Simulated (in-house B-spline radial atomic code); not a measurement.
# Md³⁺: ionisation energy by several methods

Aim: the ionisation energy of Md³⁺ by several methods, each as the difference of two self-consistent energies (Md³⁺ and the next ion, [Rn] 5f11).

Method: non-relativistic, several functionals, spin-polarised, exact exchange averaged over the configuration; spherical all-electron atom at the radial basis limit. Code: in-house B-spline radial atomic code version 1.

## 1. What is computed

```
element       : mendelevium (Z = 101)
charge        : +3
electrons     : 98
configuration : [Rn] 5f12
nucleus       : point
```

Outer shells as boxes (Hund's rule):

[Rn] 5f12
```
[Rn] core
5f [↑↓][↑↓][↑↓][↑↓][↑↓][↑ ][↑ ]
```

Where spins are not typed, each open shell is filled with up spins first.

## 2. r2SCAN0, a global hybrid

The run's settings:

```ini
Z = 101
electrons = 98.0
configuration = [Rn] 5f12
hamiltonian = nr
method = r2scan0
spin_polarised = True
exact_exchange = averaged over the configuration
```

Launch:

```console
> python run_scf.py task.json out
```

The settings of every run stand in task.json; they run in order.

Main fields of the result record, rounded:

```text
{
  "status": "converged",
  "scf [iteration, energy, orbital gradient]": [
    [1, -32034.825192, 0.234],
    [2, -32034.8453461, 0.00374],
    [3, -32034.8455459, 0.00213],
    [4, -32034.8455566, 0.00092],
    [5, -32034.8455587, 7.42e-05],
    [6, -32034.8455587, 6.13e-05],
    [7, -32034.8455589, 1.36e-05],
    [8, -32034.8455589, 2.45e-06],
    [9, -32034.8455589, 3.35e-07]
  ],
  "energy [hartree]": {"total": -32034.8455589, "kinetic": 32029.0189109, "nuclear": -75929.6580594, "coulomb": 12373.7714131, "exact_exchange": -125.431909048, "xc": -382.545914483},
  "orbitals [hartree, bohr; first row names the columns]": [
    ["name", "occ", "eps", "<r>", "<r^2>", "<1/r>", "r_max", "density_at_nucleus", "spin_orbit_zeta"],
    ["1s up", 1.0, -4492.3712, 0.014963, 0.00029907, 100.43, 0.0099391, 324290.0, "-"],
    ["1s down", 1.0, -4492.3712, 0.014963, 0.00029907, 100.43, 0.0099391, 324290.0, "-"],
    ["2s up", 1.0, -797.49537, 0.062393, 0.0045586, 23.926, 0.053611, 36781.0, "-"],
    ["2s down", 1.0, -797.49411, 0.062393, 0.0045585, 23.926, 0.053611, 36781.0, "-"],
    ["2p up", 3.0, -773.66833, 0.052574, 0.0033408, 23.959, 0.041466, "-", 99.059],
    ["2p down", 3.0, -773.66751, 0.052574, 0.0033408, 23.959, 0.041466, "-", 99.059],
    ["3s up", 1.0, -208.8643, 0.15415, 0.027056, 9.5114, 0.14397, 8685.7, "-"],
    ["3s down", 1.0, -208.83839, 0.15414, 0.027055, 9.5118, 0.14397, 8686.4, "-"],
    ["3p up", 3.0, -196.98896, 0.14591, 0.024586, 9.4721, 0.13468, "-", 22.868],
    ["3p down", 3.0, -196.96451, 0.1459, 0.024585, 9.4725, 0.13468, "-", 22.871],
    ["3d up", 5.0, -174.88642, 0.12601, 0.018454, 9.4255, 0.10467, "-", 3.873],
    ["3d down", 5.0, -174.86667, 0.126, 0.018452, 9.426, 0.10466, "-", 3.8735],
    ["4s up", 1.0, -56.462767, 0.32287, 0.11716, 4.3997, 0.30994, 2435.0, "-"],
    ["4s down", 1.0, -56.4576, 0.32285, 0.11714, 4.3997, 0.30995, 2434.8, "-"],
    ["4p up", 3.0, -50.761139, 0.32094, 0.11656, 4.3238, 0.30595, "-", 6.2011],
    ["4p down", 3.0, -50.754803, 0.32092, 0.11653, 4.3239, 0.30596, "-", 6.2006],
    ["4d up", 5.0, -40.115948, 0.31417, 0.11313, 4.1819, 0.29246, "-", 0.97053],
    ["4d down", 5.0, -40.106409, 0.31414, 0.11309, 4.1818, 0.29248, "-", 0.97036],
    ["5s up", 1.0, -13.412854, 0.6525, 0.47485, 2.0851, 0.62296, 648.5, "-"],
    ["5s down", 1.0, -13.337923, 0.65192, 0.47404, 2.0876, 0.62252, 650.31, "-"],
    ["5p up", 3.0, -11.04787, 0.67482, 0.51013, 1.9968, 0.63739, "-", 1.5595],
    ["5p down", 3.0, -10.967513, 0.6742, 0.50924, 1.9992, 0.63688, "-", 1.5641],
    ["4f up", 7.0, -25.261669, 0.29519, 0.10074, 3.9737, 0.24403, "-", 0.21558],
    ["4f down", 7.0, -25.240343, 0.29526, 0.10078, 3.9727, 0.24412, "-", 0.21542],
    ["5d up", 5.0, -6.8342466, 0.73355, 0.60976, 1.8022, 0.6713, "-", 0.2088],
    ["5d down", 5.0, -6.7404483, 0.73305, 0.6091, 1.8041, 0.67063, "-", 0.20936],
    ["6s up", 1.0, -2.6276593, 1.4666, 2.3964, 0.87556, 1.3339, 116.81, "-"],
    ["6s down", 1.0, -2.5941475, 1.4766, 2.4289, 0.86781, 1.3397, 113.85, "-"],
    ["6p up", 3.0, -1.9292999, 1.6239, 2.9508, 0.78436, 1.4495, "-", 0.23797],
    ["6p down", 3.0, -1.9041545, 1.6363, 2.9956, 0.77654, 1.4574, "-", 0.23087],
    ["5f up", 7.0, -1.7847246, 0.95558, 1.0855, 1.3682, 0.76777, "-", 0.027541],
    ["5f down", 5.0, -1.7159296, 0.96222, 1.1041, 1.3624, 0.76792, "-", 0.027384]
  ],
  "sum_r [bohr^k]": {"-1": 751.7788, "1": 49.66852, "2": 49.77597},
  "density_at_nucleus [bohr^-3]": 745915.6,
  "spin_density_at_nucleus [bohr^-3]": 0.3725,
  "mass_velocity [hartree]": -9021.268,
  "darwin [hartree]": 6301.756,
  "radius_at_0.001 [bohr]": 3.33,
  "radius_enclosing_fraction [bohr]": {"0.5": 0.3233, "0.9": 1.195, "0.99": 2.256},
  "slater [hartree]": {
    "F0(6p up,6p up)": 0.55425,
    "F2(6p up,6p up)": 0.30545,
    "F0(6p up,6p down)": 0.55218,
    "F2(6p up,6p down)": 0.30446,
    "F0(6p up,5f up)": 0.65374,
    "F2(6p up,5f up)": 0.25431,
    "G2(6p up,5f up)": 0.1273,
    "G4(6p up,5f up)": 0.099388,
    "F0(6p up,5f down)": 0.65275,
    "F2(6p up,5f down)": 0.25481,
    "F0(6p down,6p down)": 0.55014,
    "F2(6p down,6p down)": 0.30352,
    "F0(6p down,5f up)": 0.64967,
    "F2(6p down,5f up)": 0.25138,
    "F0(6p down,5f down)": 0.6487,
    "F2(6p down,5f down)": 0.2519,
    "G2(6p down,5f down)": 0.12751,
    "G4(6p down,5f down)": 0.099108,
    "F0(5f up,5f up)": 0.9494,
    "F2(5f up,5f up)": 0.47788,
    "F4(5f up,5f up)": 0.31469,
    "F6(5f up,5f up)": 0.23215,
    "F0(5f up,5f down)": 0.94647,
    "F2(5f up,5f down)": 0.47566,
    "F4(5f up,5f down)": 0.31302,
    "F6(5f up,5f down)": 0.23084,
    "F0(5f down,5f down)": 0.94356,
    "F2(5f down,5f down)": 0.47348,
    "F4(5f down,5f down)": 0.31137,
    "F6(5f down,5f down)": 0.22955
  },
  "ionisation_energy [hartree]": 1.92245942
}
```

Wall time 0.76 s (1 thread, shared host).

The run also solves the next ion with the same method; the record keeps the difference, ionisation_energy. radius_at_0.001 is where the density falls to 0.001 electrons per bohr³. Meta-GGA runs start from a PBE run whose iterations are not counted.

Radial density 4πr²n(r) and radial functions P(r) = rR(r):

| r (bohr) | 4πr²n | 6p down | 5f down |
| --- | --- | --- | --- |
| 0.00142 | 14.19 | 0.0019 | 0.0000 |
| 0.00219 | 28.89 | 0.0044 | 0.0000 |
| 0.00339 | 54.39 | 0.0099 | 0.0000 |
| 0.00525 | 89.94 | 0.0216 | 0.0000 |
| 0.00813 | 122.7 | 0.0446 | 0.0001 |
| 0.0126 | 130.8 | 0.0842 | 0.0005 |
| 0.0195 | 123.0 | 0.1369 | 0.0025 |
| 0.0302 | 154.4 | 0.1688 | 0.0110 |
| 0.0467 | 191.3 | 0.1014 | 0.0430 |
| 0.0724 | 166.2 | -0.1063 | 0.1410 |
| 0.112 | 190.1 | -0.2296 | 0.3510 |
| 0.173 | 139.0 | 0.0680 | 0.5795 |
| 0.269 | 146.4 | 0.3142 | 0.4397 |
| 0.416 | 64.38 | -0.2264 | -0.3146 |
| 0.644 | 54.83 | -0.3865 | -1.0442 |
| 0.997 | 25.61 | 0.5077 | -0.9872 |
| 1.54 | 10.36 | 0.9227 | -0.5074 |
| 2.39 | 1.838 | 0.4754 | -0.1480 |
| 3.70 | 0.04584 | 0.0818 | -0.0198 |
| 5.73 | 6.492e-05 | 0.0032 | -0.0008 |

On the record's full grid the radial density has clear maxima near r = 0.013, 0.047, 0.11, 0.27, 0.64 bohr.

X-ray form factor of the spherical density:

| sinθ/λ (1/Å) | f (electrons) |
| --- | --- |
| 0 | 98.000 |
| 0.1 | 94.533 |
| 0.2 | 86.115 |
| 0.3 | 76.438 |
| 0.4 | 67.759 |
| 0.6 | 54.514 |
| 0.8 | 45.146 |
| 1 | 38.451 |
| 1.4 | 29.263 |
| 1.8 | 22.222 |
| 2.5 | 14.761 |
| 4 | 9.055 |
| 6 | 4.910 |

## 3. BHandHLYP, a global hybrid

Changes to the settings of step 2:

```diff
@@ -4,3 +4,3 @@
 hamiltonian = nr
-method = r2scan0
+method = bhandhlyp
 spin_polarised = True
```

Results of the run:

```text
{
  "status": "converged",
  "iterations": 11,
  "energy [hartree]": {"total": -32034.8591232, "kinetic": 32029.9996378, "nuclear": -75931.0833112, "coulomb": 12374.0128467, "exact_exchange": -250.862787728, "xc": -256.925508707},
  "orbitals [hartree, bohr; first row names the columns]": [
    ["name", "occ", "eps", "<r>"],
    ["1s up", 1.0, -4496.4494, 0.014962],
    ["1s down", 1.0, -4496.4494, 0.014962],
    ["2s up", 1.0, -799.04065, 0.062388],
    ["2s down", 1.0, -799.03856, 0.062387],
    ["2p up", 3.0, -775.18289, 0.052571],
    ["2p down", 3.0, -775.18162, 0.052571],
    ["3s up", 1.0, -209.67507, 0.15415],
    ["3s down", 1.0, -209.65185, 0.15415],
    ["3p up", 3.0, -197.76319, 0.14591],
    ["3p down", 3.0, -197.73982, 0.1459],
    ["3d up", 5.0, -175.63714, 0.126],
    ["3d down", 5.0, -175.61511, 0.12599],
    ["4s up", 1.0, -56.884976, 0.32302],
    ["4s down", 1.0, -56.876365, 0.32298],
    ["4p up", 3.0, -51.16871, 0.32102],
    ["4p down", 3.0, -51.159361, 0.32098],
    ["4d up", 5.0, -40.50059, 0.31409],
    ["4d down", 5.0, -40.489077, 0.31403],
    ["5s up", 1.0, -13.625551, 0.65205],
    ["5s down", 1.0, -13.546982, 0.65153],
    ["5p up", 3.0, -11.242595, 0.67453],
    ["5p down", 3.0, -11.155861, 0.67395],
    ["4f up", 7.0, -25.576704, 0.29498],
    ["4f down", 7.0, -25.552031, 0.29511],
    ["5d up", 5.0, -6.9917627, 0.73378],
    ["5d down", 5.0, -6.8823235, 0.73328],
    ["6s up", 1.0, -2.6950954, 1.4707],
    ["6s down", 1.0, -2.6629051, 1.4786],
    ["6p up", 3.0, -1.9710447, 1.6328],
    ["6p down", 3.0, -1.945506, 1.6439],
    ["5f up", 7.0, -1.8704316, 0.95392],
    ["5f down", 5.0, -1.8066164, 0.96006]
  ],
  "sum_r [bohr^k]": {"-1": 751.7929, "1": 49.6986, "2": 49.93637},
  "ionisation_energy [hartree]": 1.9010489
}
```

Wall time 0.62 s (1 thread, shared host).

## 4. PBE0, a global hybrid

Changes to the settings of step 3:

```diff
@@ -4,3 +4,3 @@
 hamiltonian = nr
-method = bhandhlyp
+method = pbe0
 spin_polarised = True
```

Results of the run:

```text
{
  "status": "converged",
  "iterations": 10,
  "energy [hartree]": {"total": -32034.4406043, "kinetic": 32028.6115659, "nuclear": -75929.5358829, "coulomb": 12374.0208903, "exact_exchange": -125.419952298, "xc": -382.117225292},
  "orbitals [hartree, bohr; first row names the columns]": [
    ["name", "occ", "eps", "<r>"],
    ["1s up", 1.0, -4489.3382, 0.014962],
    ["1s down", 1.0, -4489.3382, 0.014962],
    ["2s up", 1.0, -795.98459, 0.062394],
    ["2s down", 1.0, -795.98287, 0.062394],
    ["2p up", 3.0, -772.40691, 0.052566],
    ["2p down", 3.0, -772.40588, 0.052566],
    ["3s up", 1.0, -208.12617, 0.15419],
    ["3s down", 1.0, -208.10655, 0.15419],
    ["3p up", 3.0, -196.35267, 0.14591],
    ["3p down", 3.0, -196.33362, 0.14591],
    ["3d up", 5.0, -174.42104, 0.12597],
    ["3d down", 5.0, -174.4046, 0.12596],
    ["4s up", 1.0, -56.063059, 0.32331],
    ["4s down", 1.0, -56.055769, 0.32328],
    ["4p up", 3.0, -50.428123, 0.32126],
    ["4p down", 3.0, -50.42026, 0.32122],
    ["4d up", 5.0, -39.892917, 0.31427],
    ["4d down", 5.0, -39.883333, 0.31423],
    ["5s up", 1.0, -13.241012, 0.65188],
    ["5s down", 1.0, -13.178227, 0.65145],
    ["5p up", 3.0, -10.909115, 0.67415],
    ["5p down", 3.0, -10.841656, 0.67368],
    ["4f up", 7.0, -25.152407, 0.29515],
    ["4f down", 7.0, -25.134062, 0.2952],
    ["5d up", 5.0, -6.7526997, 0.73288],
    ["5d down", 5.0, -6.6729234, 0.73249],
    ["6s up", 1.0, -2.5920665, 1.4657],
    ["6s down", 1.0, -2.5625039, 1.4729],
    ["6p up", 3.0, -1.90813, 1.6274],
    ["6p down", 3.0, -1.8848399, 1.6374],
    ["5f up", 7.0, -1.7703602, 0.9572],
    ["5f down", 5.0, -1.7146252, 0.96266]
  ],
  "sum_r [bohr^k]": {"-1": 751.7776, "1": 49.68307, "2": 49.84826},
  "ionisation_energy [hartree]": 1.92255168
}
```

It took 0.81 s on 1 thread, shared host.

## 5. HSE06, a range-separated hybrid

Changes to the settings of step 4:

```diff
@@ -4,3 +4,3 @@
 hamiltonian = nr
-method = pbe0
+method = hse06
 spin_polarised = True
```

Results of the run:

```text
{
  "status": "converged",
  "iterations": 10,
  "energy [hartree]": {"total": -32033.8022032, "kinetic": 32027.9785755, "nuclear": -75928.4256914, "coulomb": 12373.5621893, "exact_exchange": -123.927174711, "xc": -382.990101906},
  "orbitals [hartree, bohr; first row names the columns]": [
    ["name", "occ", "eps", "<r>"],
    ["1s up", 1.0, -4489.311, 0.014962],
    ["1s down", 1.0, -4489.311, 0.014962],
    ["2s up", 1.0, -795.95635, 0.062393],
    ["2s down", 1.0, -795.95471, 0.062393],
    ["2p up", 3.0, -772.34239, 0.052567],
    ["2p down", 3.0, -772.34142, 0.052567],
    ["3s up", 1.0, -208.10773, 0.15419],
    ["3s down", 1.0, -208.08795, 0.15419],
    ["3p up", 3.0, -196.32449, 0.14591],
    ["3p down", 3.0, -196.30534, 0.14591],
    ["3d up", 5.0, -174.39222, 0.12597],
    ["3d down", 5.0, -174.37581, 0.12596],
    ["4s up", 1.0, -56.049838, 0.32326],
    ["4s down", 1.0, -56.042922, 0.32323],
    ["4p up", 3.0, -50.411051, 0.32122],
    ["4p down", 3.0, -50.403527, 0.32119],
    ["4d up", 5.0, -39.874047, 0.31425],
    ["4d down", 5.0, -39.864692, 0.31421],
    ["5s up", 1.0, -13.22742, 0.65195],
    ["5s down", 1.0, -13.164507, 0.65151],
    ["5p up", 3.0, -10.894568, 0.67422],
    ["5p down", 3.0, -10.826929, 0.67375],
    ["4f up", 7.0, -25.132959, 0.29513],
    ["4f down", 7.0, -25.114632, 0.29518],
    ["5d up", 5.0, -6.7375606, 0.7329],
    ["5d down", 5.0, -6.6574875, 0.73249],
    ["6s up", 1.0, -2.5728483, 1.4666],
    ["6s down", 1.0, -2.5431375, 1.4739],
    ["6p up", 3.0, -1.890042, 1.6292],
    ["6p down", 3.0, -1.8667112, 1.6393],
    ["5f up", 7.0, -1.7541055, 0.95698],
    ["5f down", 5.0, -1.6979065, 0.96248]
  ],
  "sum_r [bohr^k]": {"-1": 751.7666, "1": 49.69325, "2": 49.88942},
  "ionisation_energy [hartree]": 1.92100945
}
```

Run time: 2.5 s. Hardware: 1 thread, shared host.

## 6. LC-ωPBE, a range-separated hybrid

Changes to the settings of step 5:

```diff
@@ -4,3 +4,3 @@
 hamiltonian = nr
-method = hse06
+method = lc_wpbe
 spin_polarised = True
```

Results of the run:

```text
{
  "status": "converged",
  "iterations": 11,
  "energy [hartree]": {"total": -32033.3014356, "kinetic": 32027.3201833, "nuclear": -75927.3218361, "coulomb": 12372.9204596, "exact_exchange": -21.2947078265, "xc": -484.925534511},
  "orbitals [hartree, bohr; first row names the columns]": [
    ["name", "occ", "eps", "<r>"],
    ["1s up", 1.0, -4482.6055, 0.014961],
    ["1s down", 1.0, -4482.6055, 0.014961],
    ["2s up", 1.0, -793.15735, 0.062398],
    ["2s down", 1.0, -793.15613, 0.062398],
    ["2p up", 3.0, -769.82675, 0.052561],
    ["2p down", 3.0, -769.82608, 0.052561],
    ["3s up", 1.0, -206.78599, 0.15423],
    ["3s down", 1.0, -206.76959, 0.15423],
    ["3p up", 3.0, -195.14142, 0.14592],
    ["3p down", 3.0, -195.12639, 0.14591],
    ["3d up", 5.0, -173.40373, 0.12594],
    ["3d down", 5.0, -173.39273, 0.12593],
    ["4s up", 1.0, -55.446094, 0.32358],
    ["4s down", 1.0, -55.440526, 0.32356],
    ["4p up", 3.0, -49.888945, 0.32148],
    ["4p down", 3.0, -49.88292, 0.32146],
    ["4d up", 5.0, -39.485182, 0.31446],
    ["4d down", 5.0, -39.4777, 0.31443],
    ["5s up", 1.0, -13.066154, 0.65187],
    ["5s down", 1.0, -13.018442, 0.65154],
    ["5p up", 3.0, -10.784886, 0.67399],
    ["5p down", 3.0, -10.735822, 0.67365],
    ["4f up", 7.0, -24.925666, 0.29531],
    ["4f down", 7.0, -24.91342, 0.29529],
    ["5d up", 5.0, -6.7223028, 0.73283],
    ["5d down", 5.0, -6.6674312, 0.73239],
    ["6s up", 1.0, -2.6990204, 1.47],
    ["6s down", 1.0, -2.6728242, 1.477],
    ["6p up", 3.0, -2.0111685, 1.6253],
    ["6p down", 3.0, -1.9904567, 1.6346],
    ["5f up", 7.0, -1.8544483, 0.9585],
    ["5f down", 5.0, -1.8059015, 0.9633]
  ],
  "sum_r [bohr^k]": {"-1": 751.7557, "1": 49.69336, "2": 49.87909},
  "ionisation_energy [hartree]": 1.92434814
}
```

It took 4.2 s on 1 thread, shared host.

## 7. M06-2X, a global hybrid

Changes to the settings of step 6:

```diff
@@ -4,3 +4,3 @@
 hamiltonian = nr
-method = lc_wpbe
+method = m062x
 spin_polarised = True
```

Results of the run:

```text
{
  "status": "converged",
  "iterations": 8,
  "energy [hartree]": {"total": -32037.3463792, "kinetic": 32031.2380063, "nuclear": -75935.3046066, "coulomb": 12376.9987601, "exact_exchange": -270.903004072, "xc": -239.375535007},
  "orbitals [hartree, bohr; first row names the columns]": [
    ["name", "occ", "eps", "<r>"],
    ["1s up", 1.0, -4495.7717, 0.014966],
    ["1s down", 1.0, -4495.7717, 0.014966],
    ["2s up", 1.0, -798.31829, 0.062415],
    ["2s down", 1.0, -798.31609, 0.062415],
    ["2p up", 3.0, -775.0557, 0.052559],
    ["2p down", 3.0, -775.05439, 0.052558],
    ["3s up", 1.0, -209.32445, 0.15432],
    ["3s down", 1.0, -209.31108, 0.15432],
    ["3p up", 3.0, -197.60267, 0.14596],
    ["3p down", 3.0, -197.58677, 0.14596],
    ["3d up", 5.0, -175.57098, 0.12598],
    ["3d down", 5.0, -175.55208, 0.12597],
    ["4s up", 1.0, -56.64919, 0.32401],
    ["4s down", 1.0, -56.638015, 0.32398],
    ["4p up", 3.0, -51.034433, 0.32167],
    ["4p down", 3.0, -51.023227, 0.32163],
    ["4d up", 5.0, -40.462271, 0.31435],
    ["4d down", 5.0, -40.450891, 0.31429],
    ["5s up", 1.0, -13.492583, 0.65206],
    ["5s down", 1.0, -13.434767, 0.65188],
    ["5p up", 3.0, -11.153564, 0.67448],
    ["5p down", 3.0, -11.08675, 0.67424],
    ["4f up", 7.0, -25.606971, 0.29497],
    ["4f down", 7.0, -25.584973, 0.2951],
    ["5d up", 5.0, -6.9555092, 0.73461],
    ["5d down", 5.0, -6.8628864, 0.73426],
    ["6s up", 1.0, -2.7490505, 1.4573],
    ["6s down", 1.0, -2.7147817, 1.4649],
    ["6p up", 3.0, -2.0107479, 1.6118],
    ["6p down", 3.0, -1.9822227, 1.6237],
    ["5f up", 7.0, -1.8820992, 0.95796],
    ["5f down", 5.0, -1.8308184, 0.96225]
  ],
  "sum_r [bohr^k]": {"-1": 751.8347, "1": 49.60586, "2": 49.52584},
  "ionisation_energy [hartree]": 1.90993576
}
```

It took 0.72 s on 1 thread, shared host.

## 8. The ladder

| method | rung | total energy (hartree) | ΔSCF (eV) | −ε highest (eV) | ΔSCF less tabulated (eV) |
| --- | --- | --- | --- | --- | --- |
| r2SCAN0 | global hybrid | -32034.8456 | 52.313 | 46.693 (5f down) | +12.313 |
| BHandHLYP | global hybrid | -32034.8591 | 51.730 | 49.161 (5f down) | +11.730 |
| PBE0 | global hybrid | -32034.4406 | 52.315 | 46.657 (5f down) | +12.315 |
| M06-2X | global hybrid | -32037.3464 | 51.972 | 49.819 (5f down) | +11.972 |
| HSE06 | range-separated hybrid | -32033.8022 | 52.273 | 46.202 (5f down) | +12.273 |
| LC-ωPBE | range-separated hybrid | -32033.3014 | 52.364 | 49.141 (5f down) | +12.364 |

Tables give 40 ± 0.4 eV (semi-empirical; NIST Atomic Spectra Database) for the ionisation energy. BHandHLYP misses by +11.730 eV, the least, and LC-ωPBE by +12.364 eV (31 %), the most. All methods miss on the same side by much the same amount, which points to something that they share. These runs lack relativity altogether, which can outweigh the gaps between the methods, so the nearest may be so by luck. These runs leave out relativity, which matters at this nuclear charge. Open shells are averaged (over orientations, and over spins where the run is restricted), while tables refer to the lowest levels.

What each method cost (CPU seconds, one thread, shared host; runs marked * also made radial tables):

| method | CPU time | miss (eV) |
| --- | --- | --- |
| BHandHLYP* | 0.62 s | +11.730 |
| M06-2X | 0.72 s | +11.972 |
| r2SCAN0* | 0.76 s | +12.313 |
| PBE0* | 0.81 s | +12.315 |
| HSE06* | 2.5 s | +12.273 |
| LC-ωPBE* | 4.2 s | +12.364 |
